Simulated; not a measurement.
**C₂₀H₃₀: a spread of methods and bases**

How do the results and run time of C₂₀H₃₀ respond when the settings are drawn wide?

Method: the settings change from run to run; program: unnamed code, Gaussian basis.

1 further run of the same task is left out (it didn't finish).

## Step 1: The geometry

The structure was relaxed beforehand with PBE0-D4 in a triple-zeta def2 set.

SMILES `C1[C@H]2C[C@H]3C[C@@H]1C[C@@]([C@]14C[C@H]5C[C@H](C[C@H](C5)C1)C4)(C2)C3`, 50 atoms, charge 0, spin multiplicity 1.

Atoms are counted from 1 here; the program's logs count them from 0.

Bond lengths: C1–C2 1.525 Å, C1–C6 1.525 Å, C1–H21 1.096 Å, C1–H22 1.096 Å, C2–C3 1.525 Å, C2–C19 1.528 Å, C2–H23 1.095 Å, C3–C4 1.525 Å, C3–H24 1.096 Å, C3–H25 1.096 Å, C4–C5 1.525 Å, C4–C20 1.528 Å, C4–H26 1.095 Å, C5–C6 1.525 Å, C5–H27 1.096 Å, C5–H28 1.096 Å, C6–C7 1.528 Å, C6–H29 1.095 Å and more. Angles: C2–C1–C6 109.1°, C2–C1–H21 110.1°, C2–C1–H22 110.3°, C6–C1–H21 110.1°, C6–C1–H22 110.2°, H21–C1–H22 107.1°, C1–C2–C3 109.5°, C1–C2–C19 109.5°, C1–C2–H23 109.6°, C3–C2–C19 109.6°, C3–C2–H23 109.7°, C19–C2–H23 108.9°, C2–C3–C4 109.1°, C2–C3–H24 110.2°, C2–C3–H25 110.1°, C4–C3–H24 110.3°, C4–C3–H25 110.1°, H24–C3–H25 107.1° and more.

Coordinates:

```mol
C20H30
  3D, bonds by distance, orders not assigned

 50 55  0  0  0  0  0  0  0  0999 V2000
   -1.8412    2.6001    1.8502 C   0  0
   -0.3424    2.4315    2.0785 C   0  0
    0.4194    3.4466    1.2324 C   0  0
    0.1033    3.2064   -0.2404 C   0  0
   -1.3942    3.3772   -0.4746 C   0  0
   -2.1514    2.3621    0.3758 C   0  0
   -1.7254    0.9481   -0.0164 C   0  0
   -0.2173    0.7272    0.2011 C   0  0
    0.2173   -0.7272   -0.2011 C   0  0
   -0.5122   -1.7896    0.6413 C   0  0
   -0.0923   -3.2059    0.2507 C   0  0
    1.4080   -3.3720    0.4708 C   0  0
    2.1540   -2.3575   -0.3899 C   0  0
    1.8300   -2.6006   -1.8606 C   0  0
    0.3287   -2.4366   -2.0746 C   0  0
   -0.4221   -3.4513   -1.2182 C   0  0
   -0.0943   -1.0224   -1.6798 C   0  0
    1.7285   -0.9426   -0.0000 C   0  0
    0.0784    1.0165    1.6842 C   0  0
    0.5251    1.7902   -0.6292 C   0  0
   -2.3983    1.8894    2.4711 H   0  0
   -2.1594    3.6058    2.1471 H   0  0
   -0.1114    2.5874    3.1378 H   0  0
    0.1385    4.4663    1.5193 H   0  0
    1.4969    3.3481    1.4066 H   0  0
    0.6567    3.9226   -0.8574 H   0  0
   -1.6284    3.2284   -1.5349 H   0  0
   -1.7048    4.3957   -0.2159 H   0  0
   -3.2281    2.4679    0.2041 H   0  0
   -2.3009    0.2283    0.5728 H   0  0
   -1.9832    0.7808   -1.0661 H   0  0
   -1.5945   -1.6933    0.5149 H   0  0
   -0.2996   -1.6393    1.7036 H   0  0
   -0.6376   -3.9217    0.8753 H   0  0
    1.6520   -3.2196    1.5283 H   0  0
    1.7190   -4.3904    0.2120 H   0  0
    3.2326   -2.4598   -0.2286 H   0  0
    2.3792   -1.8903   -2.4889 H   0  0
    2.1478   -3.6064   -2.1578 H   0  0
    0.0876   -2.5963   -3.1312 H   0  0
   -1.5015   -3.3561   -1.3822 H   0  0
   -0.1414   -4.4711   -1.5046 H   0  0
    0.4221   -0.3052   -2.3244 H   0  0
   -1.1655   -0.9091   -1.8691 H   0  0
    2.2947   -0.2257   -0.6015 H   0  0
    1.9987   -0.7670    1.0453 H   0  0
   -0.4507    0.3012    2.3205 H   0  0
    1.1466    0.8952    1.8863 H   0  0
    1.6052    1.6924   -0.4875 H   0  0
    0.3276    1.6418   -1.6949 H   0  0
  1  2  8  0
  2  3  8  0
  3  4  8  0
  4  5  8  0
  5  6  8  0
  6  7  8  0
  7  8  8  0
  8  9  8  0
  9 10  8  0
 10 11  8  0
 11 12  8  0
 12 13  8  0
 13 14  8  0
 14 15  8  0
 15 16  8  0
 15 17  8  0
 13 18  8  0
  8 19  8  0
  8 20  8  0
  1 21  8  0
  1 22  8  0
  2 23  8  0
  3 24  8  0
  3 25  8  0
  4 26  8  0
  5 27  8  0
  5 28  8  0
  6 29  8  0
  7 30  8  0
  7 31  8  0
 10 32  8  0
 10 33  8  0
 11 34  8  0
 12 35  8  0
 12 36  8  0
 13 37  8  0
 14 38  8  0
 14 39  8  0
 15 40  8  0
 16 41  8  0
 16 42  8  0
 17 43  8  0
 17 44  8  0
 18 45  8  0
 18 46  8  0
 19 47  8  0
 19 48  8  0
 20 49  8  0
 20 50  8  0
  1  6  8  0
  9 17  8  0
  2 19  8  0
  4 20  8  0
  9 18  8  0
 11 16  8  0
M  END
```

## Step 2: HSE06/def2-TZVP

Set apart from the defaults: high accuracy.

Contents of in.yaml:

```yaml
crystal:
  periodic: [false, false, false]
  atoms:
    - {symbol: C, position_ang: [-1.841189, 2.600092, 1.850176]}
    - {symbol: C, position_ang: [-0.342437, 2.431465, 2.078456]}
    - {symbol: C, position_ang: [0.419397, 3.446610, 1.232436]}
    - {symbol: C, position_ang: [0.103298, 3.206403, -0.240384]}
    - {symbol: C, position_ang: [-1.394247, 3.377154, -0.474635]}
    - {symbol: C, position_ang: [-2.151406, 2.362121, 0.375797]}
    - {symbol: C, position_ang: [-1.725428, 0.948077, -0.016424]}
    - {symbol: C, position_ang: [-0.217299, 0.727159, 0.201138]}
    - {symbol: C, position_ang: [0.217296, -0.727161, -0.201124]}
    - {symbol: C, position_ang: [-0.512185, -1.789609, 0.641259]}
    - {symbol: C, position_ang: [-0.092265, -3.205926, 0.250709]}
    - {symbol: C, position_ang: [1.408005, -3.371990, 0.470781]}
    - {symbol: C, position_ang: [2.154032, -2.357466, -0.389945]}
    - {symbol: C, position_ang: [1.830023, -2.600610, -1.860564]}
    - {symbol: C, position_ang: [0.328707, -2.436619, -2.074623]}
    - {symbol: C, position_ang: [-0.422113, -3.451301, -1.218182]}
    - {symbol: C, position_ang: [-0.094255, -1.022426, -1.679786]}
    - {symbol: C, position_ang: [1.728514, -0.942624, -0.000040]}
    - {symbol: C, position_ang: [0.078373, 1.016460, 1.684229]}
    - {symbol: C, position_ang: [0.525074, 1.790154, -0.629240]}
    - {symbol: H, position_ang: [-2.398276, 1.889413, 2.471125]}
    - {symbol: H, position_ang: [-2.159381, 3.605819, 2.147115]}
    - {symbol: H, position_ang: [-0.111364, 2.587359, 3.137781]}
    - {symbol: H, position_ang: [0.138537, 4.466277, 1.519322]}
    - {symbol: H, position_ang: [1.496873, 3.348094, 1.406593]}
    - {symbol: H, position_ang: [0.656692, 3.922557, -0.857430]}
    - {symbol: H, position_ang: [-1.628406, 3.228444, -1.534852]}
    - {symbol: H, position_ang: [-1.704841, 4.395737, -0.215942]}
    - {symbol: H, position_ang: [-3.228070, 2.467921, 0.204145]}
    - {symbol: H, position_ang: [-2.300930, 0.228265, 0.572848]}
    - {symbol: H, position_ang: [-1.983170, 0.780797, -1.066112]}
    - {symbol: H, position_ang: [-1.594463, -1.693268, 0.514902]}
    - {symbol: H, position_ang: [-0.299609, -1.639288, 1.703556]}
    - {symbol: H, position_ang: [-0.637592, -3.921737, 0.875287]}
    - {symbol: H, position_ang: [1.651960, -3.219605, 1.528264]}
    - {symbol: H, position_ang: [1.718980, -4.390425, 0.211970]}
    - {symbol: H, position_ang: [3.232623, -2.459847, -0.228620]}
    - {symbol: H, position_ang: [2.379221, -1.890282, -2.488898]}
    - {symbol: H, position_ang: [2.147835, -3.606368, -2.157810]}
    - {symbol: H, position_ang: [0.087613, -2.596275, -3.131151]}
    - {symbol: H, position_ang: [-1.501476, -3.356115, -1.382218]}
    - {symbol: H, position_ang: [-0.141375, -4.471124, -1.504629]}
    - {symbol: H, position_ang: [0.422096, -0.305192, -2.324392]}
    - {symbol: H, position_ang: [-1.165514, -0.909133, -1.869100]}
    - {symbol: H, position_ang: [2.294701, -0.225728, -0.601520]}
    - {symbol: H, position_ang: [1.998716, -0.766963, 1.045283]}
    - {symbol: H, position_ang: [-0.450689, 0.301212, 2.320459]}
    - {symbol: H, position_ang: [1.146557, 0.895242, 1.886331]}
    - {symbol: H, position_ang: [1.605189, 1.692435, -0.487486]}
    - {symbol: H, position_ang: [0.327632, 1.641803, -1.694874]}
basis:
  gaussian: {orbitals: def2-TZVP}
hamiltonian: {xc: {name: HSE06}}
accuracy: high
output: {forces: true}
```

The run is started by

```
$ dft run in.yaml --threads 11 --pin off --events-out ev --progress --plain --max-ram 120832MiB --backend cuda --devices 0, --max-vram 75GiB
```

Standard output (excerpt; [...] marks lines left out):

```text
Functional definition: HSE06
  name "HSE06"
  cite "Heyd, Scuseria & Ernzerhof, J. Chem. Phys. 118, 8207 (2003) doi:10.1063/1.1564060"
  cite "Krukau, Vydrov, Izmaylov & Scuseria, J. Chem. Phys. 125, 224106 (2006) doi:10.1063/1.2404663"
  cite "Heyd & Scuseria, J. Chem. Phys. 120, 7274 (2004) doi:10.1063/1.1668634"
  cite "Ernzerhof & Perdew, J. Chem. Phys. 109, 3313 (1998) doi:10.1063/1.476928"
  cite "Perdew, Burke & Ernzerhof, Phys. Rev. Lett. 77, 3865 (1996) doi:10.1103/PhysRevLett.77.3865"
  parent pbe
[...]
  # The whole range is PBE's own exchange, as in plane waves. The composition of these papers is wPBEh.
[...]
15197 factors; integrals over basis functions are off by at most 2.4e-7 eV
230 factors; integrals over basis functions are off by at most 2.2e-9 eV
[...]
mean field -21212.04032547 eV, -779.5281039239 hartree, gradient 5.8e-8 eV, S^2 0.000000; 0 other end points of the search recorded, 0 dependent functions left out
[...]
reference -21212.04033264 eV, -779.5281041871 hartree; 75, 75 occupied and 725, 725 virtual orbitals, 15197 factors
Total energy: -21212.04033264 eV, -779.5281041871 hartree
Atom 0 at    -1.841189     2.600092     1.850176 Å, force    -0.022089     0.012277     0.023039 eV/Å
Atom 1 at    -0.342437     2.431465     2.078456 Å, force     0.000845     0.014406     0.022441 eV/Å
Atom 2 at     0.419397     3.446610     1.232436 Å, force     0.017070     0.026955     0.012333 eV/Å
[...]
Atom 34 at     1.651960    -3.219605     1.528264 Å, force     0.005471    -0.006364     0.010783 eV/Å
Atom 35 at     1.718980    -4.390425     0.211970 Å, force     0.004702    -0.010390     0.002585 eV/Å
Atom 36 at     3.232623    -2.459847    -0.228620 Å, force     0.015099    -0.002063     0.002177 eV/Å
Atom 37 at     2.379221    -1.890282    -2.488898 Å, force     0.009549     0.000428    -0.010344 eV/Å
Atom 38 at     2.147835    -3.606368    -2.157810 Å, force     0.006500    -0.007076    -0.006589 eV/Å
Atom 39 at     0.087613    -2.596275    -3.131151 Å, force    -0.003069    -0.002715    -0.014809 eV/Å
Atom 40 at    -1.501476    -3.356115    -1.382218 Å, force    -0.011087    -0.007376    -0.004335 eV/Å
Atom 41 at    -0.141375    -4.471124    -1.504629 Å, force    -0.002875    -0.010675    -0.003978 eV/Å
Atom 42 at     0.422096    -0.305192    -2.324392 Å, force     0.001763     0.002302    -0.013344 eV/Å
Atom 43 at    -1.165514    -0.909133    -1.869100 Å, force    -0.008752    -0.001458    -0.010164 eV/Å
Atom 44 at     2.294701    -0.225728    -0.601520 Å, force     0.013272     0.002261    -0.002905 eV/Å
Atom 45 at     1.998716    -0.766963     1.045283 Å, force     0.010582    -0.000316     0.007983 eV/Å
Atom 46 at    -0.450689     0.301212     2.320459 Å, force    -0.001896    -0.002424     0.013097 eV/Å
Atom 47 at     1.146557     0.895242     1.886331 Å, force     0.008733     0.001547     0.010440 eV/Å
Atom 48 at     1.605189     1.692435    -0.487486 Å, force     0.011126     0.006877    -0.003923 eV/Å
Atom 49 at     0.327632     1.641803    -1.694874 Å, force     0.002970     0.005726    -0.011762 eV/Å
Dipole moment:    -0.000001    -0.000000    -0.000001 e Å
```

It took 23 s on 1 × H100 with 11 threads of AMD EPYC 7R13, shared host; peak host memory 4.8 GiB.

Largest force 0.035 eV/Å, dipole 0.00 D.

## Step 3: SVWN5/6-31++G**

Set apart from the defaults: unrestricted orbitals, density fitting with def2-universal-jkfit, high accuracy.

in.yaml: that of step 2 with these lines changed.

```diff
@@ -54,5 +54,5 @@
 basis:
-  gaussian: {orbitals: def2-TZVP}
-hamiltonian: {xc: {name: HSE06}}
+  gaussian: {orbitals: "6-31++G**", fitting: {mean_field: def2-universal-jkfit}}
+magnetization: {spin_polarized: true, initial_magnetization: 0}
+hamiltonian: {xc: {name: SVWN5}}
 accuracy: high
-output: {forces: true}
```

The command is unchanged.

Standard output:

```text
Functional definition: SVWN5
  name "SVWN5"
  cite "Dirac, Proc. Camb. Phil. Soc. 26, 376 (1930) doi:10.1017/S0305004100016108"
  cite "Slater, Phys. Rev. 81, 385 (1951) doi:10.1103/PhysRev.81.385"
  cite "Vosko, Wilk & Nusair, Can. J. Phys. 58, 1200 (1980) doi:10.1139/p80-159"
  exchange = slater_x
  correlation = vwn5_c
2040 factors; integrals over basis functions are off by at most 1.9e-1 eV
mean field evaluation 1: about -20958.1304 eV, gradient 1.2e2 eV
mean field evaluation 2: about -19462.0352 eV, gradient 5.3e2 eV
mean field evaluation 4: about -21025.4860 eV, gradient 4.8e1 eV
mean field evaluation 8: about -21036.6183 eV, gradient 5.2e-1 eV
mean field evaluation 16: about -21036.6198 eV, gradient 2.0e-4 eV
mean field -21036.61982089 eV, -773.0815192846 hartree, gradient 6.6e-8 eV, S^2 0.000000; 0 other end points of the search recorded, 0 dependent functions left out
reference -21036.61983331 eV, -773.0815197411 hartree; 75, 75 occupied and 485, 485 virtual orbitals, 2040 factors
Total energy: -21036.61983331 eV, -773.0815197411 hartree
```

Wall time 3.4 s (1 × H100 with 11 threads of AMD EPYC 7R13, shared host); peak host memory 1.3 GiB.

⟨S²⟩ 0.000.

## Step 4: rPW86-PBE/6-31G

Options: charge +1, multiplicity 2, atoms shaken by 0.15 Å.

Contents of in.yaml:

```yaml
crystal:
  periodic: [false, false, false]
  atoms:
    - {symbol: C, position_ang: [-1.798222, 2.603897, 2.178426]}
    - {symbol: C, position_ang: [-0.389679, 2.598239, 1.915721]}
    - {symbol: C, position_ang: [0.361902, 3.439344, 1.172922]}
    - {symbol: C, position_ang: [-0.046112, 3.226097, -0.387709]}
    - {symbol: C, position_ang: [-1.411298, 3.558139, -0.644291]}
    - {symbol: C, position_ang: [-2.224283, 2.521837, 0.223970]}
    - {symbol: C, position_ang: [-1.693218, 1.072511, 0.033509]}
    - {symbol: C, position_ang: [-0.101211, 0.797405, 0.197195]}
    - {symbol: C, position_ang: [0.373219, -0.827825, -0.436900]}
    - {symbol: C, position_ang: [-0.566709, -1.746250, 0.415452]}
    - {symbol: C, position_ang: [-0.227682, -2.952598, 0.503741]}
    - {symbol: C, position_ang: [1.487961, -3.441136, 0.623440]}
    - {symbol: C, position_ang: [2.281276, -2.330333, -0.461238]}
    - {symbol: C, position_ang: [1.660268, -2.504156, -1.931641]}
    - {symbol: C, position_ang: [0.398596, -2.706375, -1.972324]}
    - {symbol: C, position_ang: [-0.436090, -3.757866, -1.269065]}
    - {symbol: C, position_ang: [-0.106241, -1.086968, -1.742514]}
    - {symbol: C, position_ang: [1.556870, -1.179793, -0.110982]}
    - {symbol: C, position_ang: [-0.007080, 0.921676, 2.049590]}
    - {symbol: C, position_ang: [0.635092, 1.967647, -0.809560]}
    - {symbol: H, position_ang: [-2.399348, 1.843560, 2.581121]}
    - {symbol: H, position_ang: [-2.088801, 3.565634, 1.986477]}
    - {symbol: H, position_ang: [-0.220851, 2.670761, 3.342942]}
    - {symbol: H, position_ang: [-0.218829, 4.422472, 1.411894]}
    - {symbol: H, position_ang: [1.289364, 3.096825, 1.504096]}
    - {symbol: H, position_ang: [0.667218, 3.812433, -0.782263]}
    - {symbol: H, position_ang: [-1.591255, 3.495806, -1.604961]}
    - {symbol: H, position_ang: [-1.827293, 4.171329, -0.252453]}
    - {symbol: H, position_ang: [-3.270067, 2.362914, 0.145553]}
    - {symbol: H, position_ang: [-2.653266, 0.469462, 0.533401]}
    - {symbol: H, position_ang: [-2.077648, 0.903660, -0.959251]}
    - {symbol: H, position_ang: [-1.626463, -1.660138, 0.642011]}
    - {symbol: H, position_ang: [-0.590584, -1.378087, 1.926340]}
    - {symbol: H, position_ang: [-0.669064, -3.896450, 0.956588]}
    - {symbol: H, position_ang: [1.667913, -3.168036, 1.647103]}
    - {symbol: H, position_ang: [1.534706, -4.365499, 0.112550]}
    - {symbol: H, position_ang: [3.218031, -2.435760, -0.674826]}
    - {symbol: H, position_ang: [2.651050, -1.761916, -2.579646]}
    - {symbol: H, position_ang: [2.655028, -3.653384, -2.022626]}
    - {symbol: H, position_ang: [0.070734, -2.782116, -3.193430]}
    - {symbol: H, position_ang: [-1.505348, -3.594146, -1.486997]}
    - {symbol: H, position_ang: [-0.245015, -4.539141, -1.458158]}
    - {symbol: H, position_ang: [0.723648, -0.529963, -2.290487]}
    - {symbol: H, position_ang: [-0.968420, -0.752977, -1.843842]}
    - {symbol: H, position_ang: [2.165716, -0.163563, -0.682034]}
    - {symbol: H, position_ang: [2.196830, -0.792616, 0.862664]}
    - {symbol: H, position_ang: [-0.693209, 0.265292, 2.364166]}
    - {symbol: H, position_ang: [1.090467, 0.409364, 1.872148]}
    - {symbol: H, position_ang: [1.526474, 1.461893, -0.678185]}
    - {symbol: H, position_ang: [0.392895, 1.507945, -1.775636]}
basis:
  gaussian: {orbitals: 6-31G}
total_charge: 1
magnetization: {spin_polarized: true, initial_magnetization: 1}
hamiltonian: {xc: {name: rPW86-PBE}}
output: {forces: true}
```

The run is started by

```
$ dft run in.yaml --threads 11 --pin off --events-out ev --progress --plain --max-ram 120832MiB --backend cpu
```

Standard output (excerpt; [...] marks lines left out):

```text
Functional definition: rPW86-PBE
  name "rPW86-PBE"
  cite "Murray, Lee & Langreth, J. Chem. Theory Comput. 5, 2754 (2009) doi:10.1021/ct900365q"
  cite "Perdew, Burke & Ernzerhof, Phys. Rev. Lett. 77, 3865 (1996) doi:10.1103/PhysRevLett.77.3865"
  parent pbe
[...]
4500 factors; their error is unknown
[...]
mean field -21235.08097645 eV, -780.3748322297 hartree, gradient 3.3e-5 eV, S^2 0.754220; 6 other end points of the search recorded, 0 dependent functions left out
[...]
reference -21235.08112439 eV, -780.3748376664 hartree; 75, 74 occupied and 165, 166 virtual orbitals, 4500 factors
Total energy: -21235.08112439 eV, -780.3748376664 hartree
Atom 0 at    -1.798222     2.603897     2.178426 Å, force    -0.089732     1.196500    -5.121412 eV/Å
Atom 1 at    -0.389679     2.598239     1.915721 Å, force    -2.001560    -9.592888    10.189468 eV/Å
[...]
Atom 40 at    -1.505348    -3.594146    -1.486997 Å, force     0.159770     0.192580     0.089008 eV/Å
Atom 41 at    -0.245015    -4.539141    -1.458158 Å, force     5.599893   -20.120489    -3.627090 eV/Å
Atom 42 at     0.723648    -0.529963    -2.290487 Å, force    -1.541542    -0.264675    -1.079940 eV/Å
Atom 43 at    -0.968420    -0.752977    -1.843842 Å, force    -8.509914     2.373778    -1.868377 eV/Å
Atom 44 at     2.165716    -0.163563    -0.682034 Å, force    -0.258701    -1.980630     0.194336 eV/Å
Atom 45 at     2.196830    -0.792616     0.862664 Å, force    -2.622919    -0.649643    -0.580531 eV/Å
Atom 46 at    -0.693209     0.265292     2.364166 Å, force    -2.948146    -2.125109     1.734335 eV/Å
Atom 47 at     1.090467     0.409364     1.872148 Å, force    -1.926318     1.674719     1.867113 eV/Å
Atom 48 at     1.526474     1.461893    -0.678185 Å, force     3.822171     1.379167     0.746325 eV/Å
Atom 49 at     0.392895     1.507945    -1.775636 Å, force    -0.695174     0.786028    -0.648098 eV/Å
Dipole moment:    -0.436500     0.501061     0.146982 e Å
```

Run time: 42 s. Hardware: 11 threads of AMD EPYC 7R13, shared host; peak memory 1.5 GiB.

Largest force 23.280 eV/Å, ⟨S²⟩ 0.754.

(Continued in part 2 of 2.)
